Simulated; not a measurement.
# GdTiGe (P4/nmm): response to moved atoms and strain, part 4 of 4

Aim: move atoms of GdTiGe (P4/nmm) or strain its cell, and read the forces, the stress and the rise in energy.

DFT PBE, scalar-relativistic, plane waves, PAW.

## Step 5: Strain e1 = +0.03, atoms carried along

Input file input.yaml:

```yaml
crystal:
  lattice:
    - [4.1921018546, 0.0, 0.0]
    - [0.0, 4.0700018006, 0.0]
    - [0.0, 0.0, 7.808111614]
  atoms:
    - { symbol: Gd, position: [0.5, 0.0, 0.6537188907], spin: 7.84 }
    - { symbol: Gd, position: [0.0, 0.5, 0.3462811093], spin: 7.84 }
    - { symbol: Ti, position: [0.0, 0.0, 0.0] }
    - { symbol: Ti, position: [0.5, 0.5, 0.0] }
    - { symbol: Ge, position: [0.5, 0.0, 0.2366663676] }
    - { symbol: Ge, position: [0.0, 0.5, 0.7633336324] }
basis:
  ecutwfc: 420
  ecutrho_ratio: 4
kpoints:
  mp_grid: { grid: [8, 8, 4] }
hamiltonian:
  xc: pbe
scf:
  occupations: { method: gaussian, width: 0.05 }
output:
  forces: true
  stress: true
  eigenvalues: true
  populations: true
magnetization:
  spin_polarized: true
```

Run with:

```console
dft run input.yaml --threads 4 --pin off --max-ram 8192MiB --backend cpu --events-out ev --progress --plain --runs-dir out
```

What it wrote:

```text
Warning: where an SCF of this run starts from atoms to list the orders of its open shells, Gd (sites 0, 1, from 0) starts with 6.64 μB on its 4f shell and 0.64 μB on its 5d shell, in the place of the 7.84 μB that the deck gives it: its open shells can hold no more by Hund's first rule. To start from spheres of the given moment, type scf.initial_density.shell_occupations: []
Warning: RAYON_NUM_THREADS=4 ignored (pool sized by the plan → 4); use --threads N
Gd: projections on atomic orbitals take those of the free atom [Kr 4d10] 4f7 5s2 5p6 5d1 6s2, of charge +0.00 (hamiltonian.pseudopotentials.projection_atoms); the dataset's partial waves leave at most 2.5e-4 of an orbital's norm unspanned inside its sphere
Engine: dft, x86_64-unknown-linux-gnu
Pseudopotentials: kind: paw
Pseudopotential: Gd, paw, valence charge 18, recommended cutoff 420 eV (normal), Gd.paw
Pseudopotential: Ti, paw, valence charge 12, recommended cutoff 420 eV (normal), Ti.paw
Pseudopotential: Ge, paw, valence charge 14, recommended cutoff 420 eV (normal), Ge.paw
Functional definition: PBE
  parameter kappa = 0.804
  parameter beta = 0.06672455060314922
  exchange = pbe_x(kappa = kappa, mu = beta*pi^2/3)
  correlation = pbe_c(beta = beta)
Crystal: 6 atoms, lattice volume = 133.221 Å³
Basis set: ecut = 420 eV, 2585 PW (Γ), exchange–correlation on 60×60×108 points (8 copies of the dense FFT grid, shifted against one another)
Bands: 63, of which v1, the nominal top of the filled ones, is band 44 counted from 1 (43 counted from 0)
Symmetry: 8 space group operations
Space group: Pmmn (ITA 59), of the structure as read, at distance tolerance 5.1e-5 Å
Magnetic group: BNS 59.405 (UNI 503), of the structure as read, at distance tolerance 5.1e-5 Å
k-points: 75 of 256
Non-local potential: Gd, projectors of the file, l = 0: 3, l = 1: 2, l = 2: 2, l = 3: 3
Non-local potential: Ti, projectors of the file, l = 0: 3, l = 1: 2, l = 2: 3, l = 3: 1
Non-local potential: Ge, projectors of the file, l = 0: 2, l = 1: 2, l = 2: 3, l = 3: 1
PAW form: soft (Blöchl's): semilocal exchange-correlation on the pseudo side does not see the compensation charge
PAW one-centre angular grid: Gd, 590 points (default); XC on 64 Gauss nodes
PAW one-centre angular grid: Ti, 590 points (default); XC on 64 Gauss nodes
PAW one-centre angular grid: Ge, 590 points (default); XC on 64 Gauss nodes
Initial density: superposition of atomic densities (chi_scale 0.1, normalization cell, long waves kept (reshape's long-wave potential 0.14 eV rms))
Starting moments: Σ|m| = 15.68 μB on 2 of 6 sites
Initial wavefunctions: pseudopotential atomic-orbital guess
Functional: x = pbe(κ = 0.804, μ = 0.2195149727645171), c = pbe(β = 0.06672455060314922)
SCF iter   1: F=—  HF=-32259.008029 eV  |F-HF|=—  |Δ(HF+E_count)|=         —  Δρ=3.65e-2 (↑3.65e-2 ↓3.00e-2)  dr2=1.43e1  dr2_m=1.35e-1  M=14.254 μB ∫|m|=14.662 μB  β_m=0.30  ethr=3.10e-3  ⟨swp⟩=6.1  Hψ=35449  notcnv=0  defer=5
Mixer restart at iter 1: flushing history
preconditioner: auto → Kerker (q_TF=auto, 2.546 Å⁻¹)  [metal: Δε(μ)=0.001 eV  Ē_g=13.236 eV  σ=0.050 eV  W_gap=0.01  n_scr=38 (ndim 8)  ℏωp=26.5 eV  f_vac=0.000  D(μ)=12.57/eV (n_scr^D=150)]
spin=Collinear: Kerker preconditioning applied to the charge; magnetization (m = ρ↑ − ρ↓) channel mixes plain (no charge-response kernel on spin).
SCF iter   2: F=—  HF=-32257.577930 eV  |F-HF|=—  |Δ(HF+E_count)|=    1.43e0  Δρ=1.76e-2 (↑1.60e-2 ↓1.76e-2)  dr2=1.16e0  dr2_m=1.19e-1  M=14.195 μB ∫|m|=14.754 μB  β_m=0.35  ethr=3.10e-3  ⟨swp⟩=3.9  Hψ=20506  notcnv=0  defer=793
SCF iter   3: F=—  HF=-32257.479735 eV  |F-HF|=—  |Δ(HF+E_count)|=   9.82e-2  Δρ=1.43e-2 (↑1.10e-2 ↓1.43e-2)  dr2=5.53e-1  dr2_m=8.62e-2  M=14.168 μB ∫|m|=14.867 μB  β_m=0.37  ethr=1.32e-3  ⟨swp⟩=2.0  Hψ=12214  notcnv=0  defer=785
SCF iter   4: F=—  HF=-32257.607823 eV  |F-HF|=—  |Δ(HF+E_count)|=   1.28e-1  Δρ=1.18e-2 (↑6.71e-3 ↓1.18e-2)  dr2=3.41e-1  dr2_m=5.50e-2  M=14.107 μB ∫|m|=15.159 μB  β_m=0.51  ethr=6.29e-4  ⟨swp⟩=3.1  Hψ=16669  notcnv=0  defer=785
SCF iter   5: F=—  HF=-32257.813063 eV  |F-HF|=—  |Δ(HF+E_count)|=   2.05e-1  Δρ=5.81e-3 (↑3.68e-3 ↓5.81e-3)  dr2=4.69e-2  dr2_m=2.10e-2  M=13.978 μB ∫|m|=15.757 μB  β_m=0.66  ethr=3.88e-4  ⟨swp⟩=2.7  Hψ=17980  notcnv=0  defer=785
SCF iter   6: F=—  HF=-32257.862934 eV  |F-HF|=—  |Δ(HF+E_count)|=         —  Δρ=2.69e-3 (↑2.69e-3 ↓1.78e-3)  dr2=1.51e-2  dr2_m=5.22e-3  M=13.854 μB ∫|m|=16.247 μB  β_m=0.66  ethr=5.33e-5  ⟨swp⟩=2.9  Hψ=20059  notcnv=0  defer=968
Mixer restart at iter 6: flushing history
SCF iter   7: F=—  HF=-32257.864261 eV  |F-HF|=—  |Δ(HF+E_count)|=   1.33e-3  Δρ=1.23e-3 (↑1.20e-3 ↓1.23e-3)  dr2=4.34e-3  dr2_m=1.52e-3  M=13.840 μB ∫|m|=16.289 μB  β_m=0.81  ethr=1.72e-5  ⟨swp⟩=2.1  Hψ=12674  notcnv=0  defer=969
SCF iter   8: F=—  HF=-32257.865577 eV  |F-HF|=—  |Δ(HF+E_count)|=   1.32e-3  Δρ=7.69e-4 (↑7.69e-4 ↓6.91e-4)  dr2=2.71e-3  dr2_m=2.37e-4  M=13.825 μB ∫|m|=16.319 μB  β_m=0.77  ethr=4.93e-6  ⟨swp⟩=2.0  Hψ=17596  notcnv=0  defer=968
[... 3 lines left out ...]
SCF iter  12: F=—  HF=-32258.404288 eV  |F-HF|=—  |Δ(HF+E_count)|=         —  Δρ=2.72e-2 (↑2.71e-2 ↓2.72e-2)  dr2=2.14e-3  dr2_m=9.01e-1  M=16.043 μB ∫|m|=16.133 μB  β_m=1.00  ethr=5.67e-9  ⟨swp⟩=2.0  Hψ=15722  notcnv=0  defer=966
Mixer restart at iter 12: flushing history
SCF iter  13: F=—  HF=-32257.806743 eV  |F-HF|=—  |Δ(HF+E_count)|=   5.98e-1  Δρ=3.44e-3 (↑3.35e-3 ↓3.44e-3)  dr2=8.03e-4  dr2_m=1.39e-2  M=15.802 μB ∫|m|=15.953 μB  β_m=0.83  ethr=5.68e-5  ⟨swp⟩=2.9  Hψ=18564  notcnv=0  defer=982
SCF iter  14: F=—  HF=-32257.806253 eV  |F-HF|=—  |Δ(HF+E_count)|=   4.90e-4  Δρ=7.10e-4 (↑6.82e-4 ↓7.10e-4)  dr2=2.55e-4  dr2_m=5.64e-4  M=15.851 μB ∫|m|=16.010 μB  β_m=0.86  ethr=9.13e-7  ⟨swp⟩=2.2  Hψ=17888  notcnv=0  defer=926
SCF iter  15: F=—  HF=-32257.808110 eV  |F-HF|=—  |Δ(HF+E_count)|=         —  Δρ=6.95e-4 (↑6.22e-4 ↓6.95e-4)  dr2=2.98e-5  dr2_m=5.21e-4  M=15.898 μB ∫|m|=16.062 μB  ethr=2.90e-7  ⟨swp⟩=2.0  Hψ=17264  notcnv=0  defer=932
Mixer restart at iter 15: flushing history
SCF iter  16: F=—  HF=-32257.865541 eV  |F-HF|=—  |Δ(HF+E_count)|=         —  Δρ=2.40e-5 (↑1.12e-5 ↓2.40e-5)  dr2=3.28e-6  dr2_m=1.21e-7  M=13.809 μB ∫|m|=16.338 μB  β_m=0.86  ethr=5.67e-9  ⟨swp⟩=3.5  Hψ=18034  notcnv=0  defer=932
SCF iter  17: F=—  HF=-32257.865541 eV  |F-HF|=—  |Δ(HF+E_count)|=   2.33e-7  Δρ=1.10e-5 (↑8.84e-6 ↓1.10e-5)  dr2=6.24e-7  dr2_m=1.25e-8  M=13.809 μB ∫|m|=16.338 μB  β_m=0.85  ethr=3.73e-9  ⟨swp⟩=2.3  Hψ=16165  notcnv=0  defer=932
SCF iter  18: F=—  HF=-32257.865541 eV  |F-HF|=—  |Δ(HF+E_count)|=   2.25e-7  Δρ=4.51e-6 (↑3.45e-6 ↓4.51e-6)  dr2=9.00e-8  dr2_m=6.45e-9  M=13.809 μB ∫|m|=16.338 μB  β_m=0.85  ethr=7.10e-10  ⟨swp⟩=2.0  Hψ=16081  notcnv=0  defer=932
SCF iter  19: F=-32257.865541 eV  HF=-32257.865541 eV  |F-HF|=3.99e-8  |Δ(HF+E_count)|=   2.51e-8  Δρ=3.11e-6 (↑1.64e-6 ↓3.11e-6)  dr2=5.54e-8  dr2_m=1.73e-9  M=13.809 μB ∫|m|=16.338 μB  ethr=1.02e-10  ⟨swp⟩=10.0  Hψ=47355  notcnv=0
SCF 1 converged in 19 iterations: F = -32257.865541 eV  dr2 = 5.54e-8
SCF converged after 19 iterations
Magnetization: 13.8090 μB (50.9045 up, 37.0955 down)
Absolute magnetization: 16.3377 μB (∫|ρ↑−ρ↓|, with the PAW one-centre terms)
Spin contamination: 1.0505 ħ² per cell (⟨S²⟩ above its minimum at these occupations)
Per-site moments (μB) at R_I (Å): [(7.132990761413296, 1.2557353571765097), (7.132990761413297, 1.2557353571765097), (-0.4666070746060639, 1.1338894534363295), (-0.46660707460606393, 1.1338894534363295), (-0.03294025562508057, 1.1338894534363295), (-0.032940255625081356, 1.1338894534363295)]
Free energy (F): -32257.865541 eV
Harris-Foulkes:  -32257.865541 eV  (|F-HF|=3.99e-8)
Internal energy: -32257.861636 eV  (E = F + TS)
E sigma→0 (E₀):  -32257.863589 eV
Entropy (-TS):   -0.003905 eV (-0.651 meV/atom)
Fermi energy:    12.413566 eV
--- Per-component energies (eV) ---
  E_band       = -549.758855
  E_kinetic    = 1573.777492
  E_local      = -10202.665887  (includes V_loc(G=0)·N_el)
  E_nonlocal   = 1429.976016
  E_hartree    = 4352.815095
  E_xc         = -814.320007
  E_vxc        = -881.258760  (∫ρ·V_xc dr)
  E_paw        = -19033.420260  (= ΣΔE_a)
  E_vpaw       = -1175.221038  (= ΣTr[D̂ρ^β])
  E_aug_tail   = 0.000833  (compensation charges beyond the density's cutoff)
  E_ewald      = -9564.024918
  E_smearing   = -0.003905  (= −TS)
  E_closure    = 0.000000  (closes the sum)
  Σ components = -32257.865541   (vs F -32257.865541, Δ=0.00e0)
--- Forces (eV/Å), atoms counted from 1 ---
  atom   1  Gd     0.00000000     0.00000000     0.08217076
  atom   2  Gd    -0.00000000     0.00000000    -0.08217076
  atom   3  Ti     0.00000000     0.00000000     0.08523342
  atom   4  Ti    -0.00000000     0.00000000    -0.08523342
  atom   5  Ge     0.00000000     0.00000000    -0.04936984
  atom   6  Ge    -0.00000000     0.00000000     0.04936984
  max |Σ_I F_I| component: 0.00e0 eV/Å
--- Stress (GPa, compression-positive) ---
       -4.006121      -0.000000       0.000000
       -0.000000      -1.956146       0.000000
        0.000000       0.000000      -1.509227
  P = ⅓ Tr σ = -2.4905 GPa (-24.905 kbar)
--- Band table (eV; the first three rows and the last of 150) ---
  k-point 0 ↑: bands = ["-44.1237", "-44.0483", "-32.4687", "-32.4460", "-20.4834", "-20.4704", "-20.4227", "-20.3421", "-20.1899", "-20.1814", "-11.0876", "-11.0871", "-11.0868", "-11.0864", "-11.0864", "-11.0861", "-11.0856", "-11.0842", "-11.0815", "-11.0756", "-9.9315", "-9.9241", "-9.9077", "-9.8131", "-9.8058", "-9.7811", "3.2549", "4.1754", "7.9569", "7.9664", "7.9751", "7.9801", "7.9849", "7.9888", "8.0107", "8.0154", "8.0166", "8.0312", "8.0328", "8.0357", "8.0365", "8.0437", "8.4329", "10.1841", "10.8301", "11.0242", "11.2407", "11.5528", "12.1543", "12.2400", "12.3192", "12.5440", "13.0778", "13.7128", "13.7832", "14.1683", "14.7013", "14.7726", "15.0522", "15.2222", "15.4052", "15.6764", "15.7483"]
  k-point 1 ↑: bands = ["-44.1237", "-44.0483", "-32.4688", "-32.4459", "-20.4834", "-20.4704", "-20.4227", "-20.3421", "-20.1899", "-20.1814", "-11.0884", "-11.0878", "-11.0868", "-11.0865", "-11.0865", "-11.0856", "-11.0847", "-11.0842", "-11.0816", "-11.0755", "-9.9286", "-9.9245", "-9.9081", "-9.8128", "-9.8054", "-9.7840", "3.3733", "4.0379", "7.9587", "7.9663", "7.9747", "7.9787", "7.9836", "7.9895", "8.0080", "8.0157", "8.0221", "8.0327", "8.0343", "8.0357", "8.0368", "8.0429", "8.4978", "9.7447", "10.8752", "11.0696", "11.3670", "11.7064", "12.1316", "12.1608", "12.4301", "12.6770", "12.7604", "13.8330", "13.9203", "14.4866", "14.7112", "14.7783", "14.8813", "15.1321", "15.4052", "15.8181", "15.8952"]
  k-point 2 ↑: bands = ["-44.1237", "-44.0483", "-32.4688", "-32.4459", "-20.4834", "-20.4704", "-20.4227", "-20.3421", "-20.1899", "-20.1814", "-11.0888", "-11.0883", "-11.0868", "-11.0867", "-11.0865", "-11.0851", "-11.0842", "-11.0841", "-11.0816", "-11.0754", "-9.9256", "-9.9249", "-9.9084", "-9.8124", "-9.8051", "-9.7871", "3.6016", "3.7899", "7.9607", "7.9661", "7.9744", "7.9775", "7.9822", "7.9902", "8.0049", "8.0173", "8.0209", "8.0348", "8.0351", "8.0362", "8.0365", "8.0420", "8.6700", "9.2764", "10.9268", "11.1212", "11.5640", "11.9585", "12.0210", "12.1675", "12.2929", "12.3144", "12.9216", "14.0567", "14.2845", "14.3603", "14.4287", "14.6562", "15.2646", "15.4024", "15.5188", "15.8816", "16.1305"]
  k-point 74 ↓: bands = ["-44.5183", "-44.5183", "-29.2963", "-29.2963", "-20.9693", "-20.9693", "-20.8059", "-20.8059", "-20.5934", "-20.5934", "-11.0945", "-11.0945", "-11.0931", "-11.0931", "-11.0921", "-11.0921", "-11.0832", "-11.0832", "-11.0802", "-11.0802", "-7.7304", "-7.7304", "-7.5431", "-7.5431", "-7.4845", "-7.4845", "4.5992", "4.5992", "9.2686", "9.2686", "10.5903", "10.5903", "10.9691", "10.9691", "11.8080", "11.8080", "12.0025", "12.0025", "13.1713", "13.1713", "13.1791", "13.1791", "13.2519", "13.2519", "13.2610", "13.2610", "13.2668", "13.2668", "13.2827", "13.2827", "13.2920", "13.2920", "13.3491", "13.3491", "14.0226", "14.0226", "14.4838", "14.4838", "15.6289", "15.6289", "17.2629", "17.2629", "17.9408"]
--- Löwdin populations: 6 sites ---
  site symbol       q [e]    m [muB]
     0     Gd     17.7413     7.5382
     1     Gd     17.7413     7.5382
     2     Ti     11.4266    -0.5970
     3     Ti     11.4266    -0.5970
     4     Ge     14.6716    -0.0440
     5     Ge     14.6716    -0.0440
  spilling = 0.003649 (of n_electrons = 88.000000)
```

Run time: 65 s. Hardware: 4 threads of Intel Xeon Platinum 8259CL at 2.50GHz (Skylake/Cascade Lake), shared host; peak memory 1.6 GiB.

Read off: volume 22.203 Å³/atom, pressure -2.49 GPa, no gap, moments in the atoms' spheres Gd 7.13; Ti -0.47 μB.

Forces on the atoms, as numbers:

```
atom  x (eV/Å)  y (eV/Å)  z (eV/Å)
 Gd1     0.000     0.000     0.082
 Gd2     0.000     0.000    -0.082
 Ti3     0.000     0.000     0.085
 Ti4     0.000     0.000    -0.085
 Ge5     0.000     0.000    -0.049
 Ge6     0.000     0.000     0.049
```

## Step 6: The distortions side by side

What follows sums up all 4 parts.

| change | change of free energy (meV/atom) | largest force (eV/Å) | largest change of stress (GPa) |
| --- | --- | --- | --- |
| atom 4 (Ti) moved 0.12 Å along x | 9.32 | 0.934 | 0.55 |
| atom 6 (Ge) moved 0.2 Å along z | 22.27 | 1.334 | 1.06 |
| strain e5 = +0.03, atoms carried along | 3.83 | 0.110 | 1.90 |
| strain e1 = +0.03, atoms carried along | 8.34 | 0.085 | 3.99 |

Moving atom 4 by 0.12 Å meets a restoring force of 0.933 eV/Å along the move, a force constant of about 7.8 eV/Å². Moving atom 6 by 0.20 Å meets a restoring force of 1.333 eV/Å along the move, a force constant of about 6.7 eV/Å². The strain e5 = +0.03 changes that stress component by -1.90 GPa (compression positive), a ratio of 63 GPa; that is a secant over a finite strain with the atoms carried along, not the elastic constant. The strain e1 = +0.03 changes that stress component by -3.99 GPa (compression positive), a ratio of 133 GPa; that is a secant over a finite strain with the atoms carried along, not the elastic constant. No change lowers the energy by more than 0.5 meV/atom; other distortions weren't tried. No U acts on the 4f shell, so its levels can lie too near the Fermi level. Spin–orbit coupling is left out, though the cell holds Gd; it splits the 4f levels.
